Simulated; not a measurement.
# Li3Hg: response to strain

Aim: deform Li3Hg (zz strain of +2 %) and compute stress, forces and field gradients with LAPW, PAW and all-electron datasets made for the crystal.

Program: an electronic-structure code. Level of theory: DFT LDA, scalar-relativistic. These are calculated values, not measurements.

**1. The starting structure**

The structure is cubic, space group Fm-3m (No. 225). Conventional cell: a = 6.561 Å, b = 6.561 Å, c = 6.561 Å, α = 90.00°, β = 90.00°, γ = 90.00°. Li (site symmetry -43m) has 4 Li at 2.84 Å and 4 Hg at 2.84 Å in its first shell of neighbours. Li (site symmetry m-3m) is surrounded by 8 Li at 2.84 Å. Around Hg (site symmetry m-3m) lie 8 Li at 2.84 Å.

Coordinates:

```
Li Hg
1.0
     0.00000    3.28050    3.28050
     3.28050    0.00000    3.28050
     3.28050    3.28050    0.00000
Li Hg
3 1
Direct
  0.25000 0.25000 0.25000
  0.75000 0.75000 0.75000
  0.50000 0.50000 0.50000
  0.00000 0.00000 0.00000
```

Atoms are numbered in the order of the input: Li1, Li2, Li3, Hg4.

**2. After the deformation**

Space group Fm-3m before, I4/mmm after.

**3. Full-potential LAPW**

File input.yaml:

```yaml
crystal:
  lattice:
    - [0.0, 3.2805, 3.34611]
    - [3.2805, 0.0, 3.34611]
    - [3.2805, 3.2805, 0.0]
  atoms:
    - { symbol: Li, position: [0.25, 0.25, 0.25] }
    - { symbol: Li, position: [0.75, 0.75, 0.75] }
    - { symbol: Li, position: [0.5, 0.5, 0.5] }
    - { symbol: Hg, position: [0.0, 0.0, 0.0] }
kpoints:
  mp_grid: { grid: [10, 10, 10] }
  band_path:
    path:
      - [0.0, 0.0, 0.0]
      - [0.0, 0.5, 0.5]
      - [0.25, 0.75, 0.5]
      - [0.0, 0.5, 0.0]
      - [0.0, 0.0, 0.0]
      - [0.5, 0.5, 0.0]
      - [0.3701460977, 0.6298539023, 0.0]
      - [-0.3701460977, 0.3701460977, 0.0]
      - [0.0, 0.0, 0.0]
    npoints: 5
scf:
  occupations: { method: fermi_dirac, width: 0.08 }
hamiltonian:
  xc: lda
  pseudopotentials: { kind: all_electron, lapw: { basis_error: 0.0005 } }
output:
  forces: true
  stress: true
  eigenvalues: true
```

On the command line:

```sh
$ dft run input.yaml --threads 1 --pin off --max-ram 4096MiB --backend cpu --events-out ev --progress --plain --runs-dir out
```

The log of the run (excerpt; [...] marks lines left out):

```text
LAPW: plane waves up to 6.783 Å⁻¹, error target 5.0e-4 eV per atom; small_component_spin mean_spin; Li in spheres of 1.134 Å, 3 of its electrons in bands, Dirac shells []; Hg in spheres of 1.726 Å, 34 of its electrons in bands, Dirac shells []
[...]
Pseudopotentials: kind: all_electron
Pseudopotential: Li, LAPW, valence charge 3, Koelling and Harmon's equation, gaussian nucleus
Pseudopotential: Hg, LAPW, valence charge 34, Koelling and Harmon's equation, gaussian nucleus
Functional definition: SPW92
[...]
Crystal: 4 atoms, lattice volume = 72.020 Å³
Basis set: ecut = 175.29620718468487 eV, 363 PW (Γ), exchange–correlation at level 2
Bands: 26, of which v1, the nominal top of the filled ones, is band 22 counted from 1 (21 counted from 0)
Symmetry: 16 space group operations
Space group: I4/mmm (ITA 139), of the structure as read, at distance tolerance 4.2e-5 Å
k-points: 102 of 1000
[...]
SCF iter   1: F=—  HF=-534145.789315 eV  |F-HF|=—  |Δ(HF+E_count)|=         —  Δρ=1.14e-2  dr2=1.75e-1  ethr=4.05e-4  ⟨swp⟩=2.5  Hψ=17335  notcnv=0
[...]
SCF iter   9: F=-534145.251876 eV  HF=-534145.251876 eV  |F-HF|=1.30e-8  |Δ(HF+E_count)|=   3.13e-7  Δρ=3.41e-6  dr2=1.84e-8  ethr=2.60e-10  ⟨swp⟩=3.0  Hψ=7936  notcnv=0
[...]
NSCF: frozen V_eff on 41 k-points
SCF converged after 9 iterations
Free energy (F): -534145.251876 eV
[...]
E sigma→0 (E₀):  -534145.233439 eV
Entropy (-TS):   -0.036874 eV (-9.219 meV/atom)
Fermi energy:    6.807128 eV
[...]
--- Forces (eV/Å), atoms counted from 1 ---
  atom   1  Li     0.00000000     0.00000000     0.00000000
  atom   2  Li    -0.00000000    -0.00000000     0.00000000
  atom   3  Li     0.00000000     0.00000000    -0.00000000
  atom   4  Hg     0.00000000    -0.00000000     0.00000000
[...]
--- Stress (GPa, compression-positive) ---
       -3.268844       0.000000       0.000000
        0.000000      -3.268844       0.000000
        0.000000       0.000000      -3.307404
  P = ⅓ Tr σ = -3.2817 GPa (-32.817 kbar)
--- Band table (eV; the first three rows and the last of 102) ---
  k-point 0: bands = ["-108.5520", "-86.6340", "-86.6327", "-86.6323", "-86.6323", "-86.6313", "-86.6313", "-86.6308", "-56.8287", "-56.8287", "-56.8278", "-38.7961", "-38.3864", "-38.3784", "-0.3277", "-0.3222", "-0.3222", "-0.1681", "-0.1649", "0.4215", "9.8763", "9.8763", "9.9598", [...]
[...]
```

Run time: 17 s. Hardware: 1 thread of Intel Xeon 6975P-C (Granite Rapids), shared host; peak memory 0.52 GiB.

Result: pressure -3.28 GPa; no gap.

**4. PAW with frozen cores**

File input.yaml:

```yaml
crystal:
  lattice:
    - [0.0, 3.2805, 3.34611]
    - [3.2805, 0.0, 3.34611]
    - [3.2805, 3.2805, 0.0]
  atoms:
    - { symbol: Li, position: [0.25, 0.25, 0.25] }
    - { symbol: Li, position: [0.75, 0.75, 0.75] }
    - { symbol: Li, position: [0.5, 0.5, 0.5] }
    - { symbol: Hg, position: [0.0, 0.0, 0.0] }
kpoints:
  mp_grid: { grid: [10, 10, 10] }
scf:
  occupations: { method: fermi_dirac, width: 0.08 }
hamiltonian:
  xc: lda
  pseudopotentials: { kind: paw }
output:
  forces: true
  stress: true
  eigenvalues: true
  efg: { contact_densities: true }
  write_density: true
  write_potential: true
  elf: true
  volumetric_format: npy
```

On the command line:

```sh
$ dft run input.yaml --threads 1 --pin off --max-ram 4096MiB --backend cpu --events-out ev --progress --plain --runs-dir out
```

The log of the run:

```text
Hg: output.efg is read without spin–orbit coupling, which moves field gradients at and beside such atoms by some per cent and up to a factor of two; PAW files take it under magnetization.noncollinear and magnetization.spin_orbit
Engine: dft
Pseudopotentials: kind: paw
Pseudopotential: Li, paw, valence charge 3, recommended cutoff 420 eV (normal)
Pseudopotential: Hg, paw, valence charge 20, recommended cutoff 420 eV (normal)
[... 1 set-up line as earlier in the session ...]
  exchange = slater_x
  correlation = pw_c
Crystal: 4 atoms, lattice volume = 72.020 Å³
Basis set: ecut = 420 eV, 1419 PW (Γ)
Bands: 19, of which v1, the nominal top of the filled ones, is band 15 counted from 1 (14 counted from 0)
[... 2 set-up lines as earlier in the session ...]
k-points: 102 of 1000
Non-local potential: Li, projectors of the file, l = 0: 3, l = 1: 2, l = 2: 1
Non-local potential: Hg, projectors of the file, l = 0: 3, l = 1: 2, l = 2: 2, l = 3: 1
PAW form: soft (Blöchl's): semilocal exchange-correlation on the pseudo side does not see the compensation charge
PAW frozen core: Hg, regenerated for the run's functional, and the local potential with it (the file was generated under x = pbe(κ = 0.804, μ = 0.2195149727645171), c = pbe(β = 0.06672455060314922))
PAW one-centre angular grid: Li, 110 points (default); XC on 64 Gauss nodes
PAW one-centre angular grid: Hg, 590 points (default); XC on 64 Gauss nodes
Initial density: superposition of atomic densities (neutral atoms: chi_scale 0, normalization atom), corrected by the library's trained network
Initial wavefunctions: pseudopotential atomic-orbital guess
Functional: x = slater, c = lda
SCF iter   1: F=—  HF=-14128.668847 eV  |F-HF|=—  |Δ(HF+E_count)|=         —  Δρ=4.89e-3  dr2=5.58e-3  ethr=1.77e-3  ⟨swp⟩=4.6  Hψ=8004  notcnv=0
preconditioner: auto → Kerker (q_TF=auto, 2.344 Å⁻¹)  [metal: Δε(μ)=0.010 eV  Ē_g=9.207 eV  σ=0.080 eV  W_gap=0.03  n_scr=14 (ndim 8)  ℏωp=16.9 eV  f_vac=0.000  D(μ)=1.77/eV (n_scr^D=14)]
SCF iter   2: F=—  HF=-14128.655600 eV  |F-HF|=—  |Δ(HF+E_count)|=   1.32e-2  Δρ=2.27e-3  dr2=1.22e-3  ethr=1.92e-5  ⟨swp⟩=2.2  Hψ=3904  notcnv=0  defer=1
SCF iter   3: F=—  HF=-14128.653073 eV  |F-HF|=—  |Δ(HF+E_count)|=   2.53e-3  Δρ=3.06e-4  dr2=5.45e-5  ethr=4.21e-6  ⟨swp⟩=2.0  Hψ=3033  notcnv=0  defer=1
SCF iter   4: F=—  HF=-14128.653072 eV  |F-HF|=—  |Δ(HF+E_count)|=   1.16e-6  Δρ=8.81e-5  dr2=1.07e-5  ethr=1.88e-7  ⟨swp⟩=1.9  Hψ=2092  notcnv=0  defer=1
SCF iter   5: F=—  HF=-14128.653069 eV  |F-HF|=—  |Δ(HF+E_count)|=   2.66e-6  Δρ=2.85e-5  dr2=1.06e-6  ethr=3.70e-8  ⟨swp⟩=2.0  Hψ=2172  notcnv=0  defer=1
SCF iter   6: F=-14128.653069 eV  HF=-14128.653069 eV  |F-HF|=1.62e-8  |Δ(HF+E_count)|=   3.04e-7  Δρ=6.35e-6  dr2=4.47e-8  ethr=3.45e-10  ⟨swp⟩=6.2  Hψ=10983  notcnv=0
SCF 1 converged in 6 iterations: F = -14128.653069 eV  dr2 = 4.47e-8
SCF converged after 6 iterations
Free energy (F): -14128.653069 eV
Harris-Foulkes:  -14128.653069 eV  (|F-HF|=1.62e-8)
Internal energy: -14128.616193 eV  (E = F + TS)
E sigma→0 (E₀):  -14128.634631 eV
Entropy (-TS):   -0.036876 eV (-9.219 meV/atom)
Fermi energy:    5.872474 eV
--- Per-component energies (eV) ---
  E_band       = -797.769197
  E_kinetic    = 668.846056
  E_local      = -3893.101714  (includes V_loc(G=0)·N_el)
  E_nonlocal   = -21.123283
  E_hartree    = 1615.518254
  E_xc         = -250.442862
  E_vxc        = -303.023213  (∫ρ·V_xc dr)
  E_paw        = -9709.459717  (= ΣΔE_a)
  E_vpaw       = -480.412773  (= ΣTr[D̂ρ^β])
  E_aug_tail   = 0.000862  (compensation charges beyond the density's cutoff)
  E_ewald      = -2539.429882
  E_core_change = 0.576093  (= ΣΔE_core)
  E_smearing   = -0.036876  (= −TS)
  E_closure    = 0.000000  (closes the sum)
  Σ components = -14128.653069   (vs F -14128.653069, Δ=0.00e0)
--- Forces (eV/Å), atoms counted from 1 ---
  atom   1  Li     0.00000000     0.00000000     0.00000000
  atom   2  Li     0.00000000     0.00000000     0.00000000
  atom   3  Li     0.00000000     0.00000000     0.00000000
  atom   4  Hg    -0.00000000    -0.00000000    -0.00000000
  max |Σ_I F_I| component: 5.55e-17 eV/Å
--- Stress (GPa, compression-positive) ---
       -3.279900       0.000000       0.000000
        0.000000      -3.279900       0.000000
        0.000000       0.000000      -3.318516
  P = ⅓ Tr σ = -3.2928 GPa (-32.928 kbar)
--- PAW observables at the nuclei: V_zz in 10²¹ V/m², potentials from the cell's mean, atoms counted from 1 ---
  atom   1  Li V_zz =    -0.003820   η = 0.0000   by run symmetry: allowed
            electrostatic potential = -166.474733 V   contact ρ = 91.563205 e/Å³
  atom   2  Li V_zz =    -0.003820   η = 0.0000   by run symmetry: allowed
            electrostatic potential = -166.474733 V   contact ρ = 91.563205 e/Å³
  atom   3  Li V_zz =    +0.009528   η = 0.0000   by run symmetry: allowed
            electrostatic potential = -166.023045 V   contact ρ = 91.540174 e/Å³
  atom   4  Hg V_zz =    -0.350962   η = 0.0000   by run symmetry: allowed
            electrostatic potential = -16784.531162 V   contact ρ = 14075687.459913 e/Å³
--- Band table (eV; the first three rows and the last of 102) ---
  k-point 0: bands = ["-109.5206", "-57.7793", "-57.7793", "-57.7784", "-39.6981", "-39.2908", "-39.2827", "-1.2625", "-1.2569", "-1.2569", "-1.1028", "-1.0996", "-0.5126", "8.9418", "8.9418", "9.0253", "10.3541", "10.3541", "10.4542"]
  k-point 1: bands = ["-109.5206", "-57.7794", "-57.7793", "-57.7784", "-39.6980", "-39.2907", "-39.2830", "-1.2559", "-1.2512", "-1.2489", "-1.1046", "-1.1024", "-0.4354", "7.8241", "8.7382", "8.7653", "10.6669", "10.7393", "10.8263"]
  k-point 2: bands = ["-109.5206", "-57.7794", "-57.7794", "-57.7784", "-39.6978", "-39.2902", "-39.2836", "-1.2470", "-1.2355", "-1.2317", "-1.1057", "-1.1047", "-0.2049", "6.3092", "8.4014", "8.4234", "10.3208", "10.6410", "10.6578"]
  k-point 101: bands = ["-109.5206", "-57.7794", "-57.7794", "-57.7785", "-39.6971", "-39.2890", "-39.2853", "-1.2639", "-1.2549", "-1.0862", "-1.0862", "-1.0456", "1.2552", "4.1458", "5.6364", "5.6364", "8.3207", "10.6603", "15.1874"]
```

Run time: 5.9 s. Hardware: 1 thread of Intel Xeon 6975P-C (Granite Rapids), shared host; peak memory 0.49 GiB.

Read from it: pressure -3.29 GPa; no gap; Vzz Li1 0 (by symmetry or below 0.004), Li3 0.01 (η = 0.00), Hg4 -0.35 (η = 0.00) (10²¹ V/m²).

The fields are shown in the conventional cell of this run's space group, carried over from its grid by interpolation.

Density in a lattice plane of the grid's cell (edges 4.64 and 6.69 Å, at 0.000 of the third edge), which holds Li and Hg.

Ten even steps from '0' (0.05 e/Å³) to '9' (17.53 e/Å³):
```
6520000000000025
2100000000000001
0000000000000000
0000000121000000
0000000242000000
0000000121000000
0000000000000000
0000000000000000
2100000000000001
5200000000000002
2100000000000001
0000000000000000
0000000000000000
0000000121000000
0000000242000000
0000000121000000
0000000000000000
2100000000000001
6520000000000025
9731000000000137
```
Columns run along the first of these edges and rows up along the second, over one cell in 16 and 20 even steps from the bottom left corner. Atoms in the plane (fractional): Li at (0.50, 0.75), Li at (0.50, 0.25), Li at (0.00, 0.50), Hg at (0.00, 0.00).

ELF in the same plane.

Ten even steps from '0' (0.03) to '9' (1.00):
```
6543333222333345
4433332000233334
3333320000023333
3333200696002333
3333201999102333
3333100696001333
0012200000002210
1001221000122100
9600233222332006
9920133333331029
9600233222332006
1001221000122100
0012200000002210
3333100696001333
3333201999102333
3333200696002333
3333320000023333
4433332000233334
6543333222333345
7643333333333346
```
Columns run along the first of these edges and rows up along the second, over one cell in 16 and 20 even steps from the bottom left corner. Atoms in the plane (fractional): Li at (0.50, 0.75), Li at (0.50, 0.25), Li at (0.00, 0.50), Hg at (0.00, 0.00).

Both are smooth fields of the valence electrons: close to the nuclei they are not physical.

**5. Datasets made for this crystal**

input.yaml: that of step 4 with these lines changed.

```diff
@@ -16,3 +16,3 @@
   xc: lda
-  pseudopotentials: { kind: paw }
+  pseudopotentials: { kind: all_electron, datasets: crystal }
 output:
@@ -22,5 +22 @@
   efg: { contact_densities: true }
-  write_density: true
-  write_potential: true
-  elf: true
-  volumetric_format: npy
```

On the command line:

```sh
$ dft run input.yaml --threads 1 --pin off --max-ram 4096MiB --backend cpu --events-out ev --progress --plain --runs-dir out
```

The log of the run (excerpt; [...] marks lines left out):

```text
[...]
Hg: output.efg is read without spin–orbit coupling, which moves field gradients at and beside such atoms by some per cent and up to a factor of two; PAW files take it under magnetization.noncollinear and magnetization.spin_orbit
[...]
[... 1 set-up line as earlier in the session ...]
Pseudopotential: Li, paw, valence charge 1, recommended cutoff 260 eV (normal), Koelling and Harmon's equation, gaussian nucleus
Pseudopotential: Hg, paw, valence charge 12, recommended cutoff 260 eV (normal), Koelling and Harmon's equation, gaussian nucleus
[... 1 set-up line as earlier in the session ...]
[...]
Crystal: 4 atoms, lattice volume = 72.020 Å³
Basis set: ecut = 260 eV, 685 PW (Γ)
Bands: 12, of which v1, the nominal top of the filled ones, is band 8 counted from 1 (7 counted from 0)
[... 2 set-up lines as earlier in the session ...]
[...]
        0.000000      -3.270064       0.000000
        0.000000       0.000000      -3.308634
  P = ⅓ Tr σ = -3.2829 GPa (-32.829 kbar)
--- PAW observables at the nuclei: V_zz in 10²¹ V/m², potentials from the cell's mean, atoms counted from 1 ---
  atom   1  Li V_zz =    -0.002606   η = 0.0000   by run symmetry: allowed
            electrostatic potential = -166.122410 V   contact ρ = 91.569814 e/Å³
  atom   2  Li V_zz =    -0.002606   η = 0.0000   by run symmetry: allowed
            electrostatic potential = -166.122410 V   contact ρ = 91.569814 e/Å³
  atom   3  Li V_zz =    +0.005823   η = 0.0000   by run symmetry: allowed
            electrostatic potential = -165.668223 V   contact ρ = 91.546573 e/Å³
  atom   4  Hg V_zz =    -0.350026   η = 0.0000   by run symmetry: allowed
            electrostatic potential = -16777.826103 V   contact ρ = 14066450.451216 e/Å³
--- Band table (eV; the first three rows and the last of 102) ---
  k-point 0: bands = ["-0.3278", "-0.3222", "-0.3222", "-0.1683", "-0.1651", "0.4215", "9.8763", "9.8763", "9.9598", "11.2912"]
[...]
```

Run time: 7.5 s. Hardware: 1 thread of Intel Xeon 6975P-C (Granite Rapids), shared host; peak memory 0.56 GiB.

Result: pressure -3.28 GPa; no gap; Vzz Li1 0 (by symmetry or below 0.004), Li3 0.01 (η = 0.00), Hg4 -0.35 (η = 0.00) (10²¹ V/m²).

**6. Side by side**

Stress (GPa, compression positive):

```csv
method,xx,yy,zz,yz,xz,xy
LAPW,-3.27,-3.27,-3.31,0.00,0.00,0.00
PAW,-3.28,-3.28,-3.32,0.00,0.00,0.00
crystal datasets,-3.27,-3.27,-3.31,0.00,0.00,0.00
```

```
          method  pressure (GPa)  Vzz Li3 (10²¹ V/m²)  Vzz Hg4 (10²¹ V/m²)  SCF cycles, by the record's count
            LAPW           -3.28                    –                    –                                  9
             PAW           -3.29                 0.01                -0.35                                  6
crystal datasets           -3.28                 0.01                -0.35                                  9
```

**7. What came out**

```
                                 quantity                                              value
                                 pressure  LAPW -3.28, PAW -3.29, crystal datasets -3.28 GPa
largest shear or deviatoric stress (LAPW)                                           0.03 GPa
```

In words: The largest part of the stress beyond the pressure is 0.03 GPa in size, in the zz component; the atoms are carried along and not relaxed. No run of the undeformed cell stands beside it, so pressure and stress hold what the given cell had before the change, as far as its symmetry allows. PAW: stress within 0.02 GPa of LAPW. Crystal datasets: stress within 0.01 GPa of LAPW. Spin-orbit coupling is left out, though the cell holds Hg; in elements this heavy it can shift bands and gaps by tenths of an eV.
